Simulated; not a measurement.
# InGa3N4: the cost of one run

Method: DFT LDA, scalar-relativistic, plane waves, PAW.

## Step 1: Starting point

The structure is trigonal, space group P3m1 (No. 156). Conventional cell: a = 3.306 Å, b = 3.306 Å, c = 10.825 Å, α = 90.00°, β = 90.00°, γ = 120.00°. In (site symmetry 3m) has 4 N at 2.10 to 2.20 Å as nearest neighbours. Around Ga (site symmetry 3m) lie 4 N at 1.94 to 2.01 Å. Around Ga (site symmetry 3m) lie 4 N at 1.97 to 2.01 Å. N (site symmetry 3m) is surrounded by 1 Ga at 1.94 Å and 3 In at 2.10 Å. N (site symmetry 3m) has 4 Ga at 1.97 to 2.01 Å as nearest neighbours. N (site symmetry 3m) is surrounded by 3 Ga at 2.01 Å and 1 In at 2.20 Å.

Structure file:

```
In Ga N
1.0
     3.30561    0.00000    0.00000
    -1.65280    2.86274    0.00000
     0.00000    0.00000   10.82516
In Ga N
1 3 4
Direct
  0.00000 0.00000 0.99853
  0.66667 0.33333 0.25949
  0.66667 0.33333 0.73801
  0.00000 0.00000 0.49822
  0.66667 0.33333 0.07996
  0.66667 0.33333 0.55597
  0.00000 0.00000 0.31644
  0.00000 0.00000 0.79518
```

Source of the structure: the Materials Project (structure only).

(A quick probe on a coarse mesh, which set the mesh and smearing, is not shown.)

## Step 3: A loose first relaxation

input.yaml

```yaml
crystal:
  lattice:
    - [3.3056061984, 0.0, 0.0]
    - [-1.6528030992, 2.8627389427, 0.0]
    - [0.0, 0.0, 10.825164]
  atoms:
    - { symbol: In, position: [0.0, 0.0, 0.998534] }
    - { symbol: Ga, position: [0.66666667, 0.33333333, 0.259491] }
    - { symbol: Ga, position: [0.66666667, 0.33333333, 0.738009] }
    - { symbol: Ga, position: [0.0, 0.0, 0.498224] }
    - { symbol: "N", position: [0.66666667, 0.33333333, 0.079963] }
    - { symbol: "N", position: [0.66666667, 0.33333333, 0.555965] }
    - { symbol: "N", position: [0.0, 0.0, 0.316436] }
    - { symbol: "N", position: [0.0, 0.0, 0.795179] }
basis:
  ecutwfc: 420
kpoints:
  mp_grid: { grid: [6, 6, 2] }
hamiltonian:
  xc: lda
scf:
  occupations: { method: gaussian, width: 0.1 }
output:
  forces: true
  stress: true
  eigenvalues: true
relax:
  adjacent_minimum: "off"
  f_tol: 0.05
  max_steps: 80
  cell: { stress_tol: 0.5 }
```

On the command line:

```
$ dft run input.yaml --threads 4 --pin off --max-ram 12288MiB --backend cpu --events-out ev --progress --plain --runs-dir out
```

**Question.** How long does this run take on 4 threads of Intel Xeon at 2.50GHz (Skylake/Cascade Lake), shared host, and how much memory does it need?

About 51 s, with a peak of 0.48 GiB.
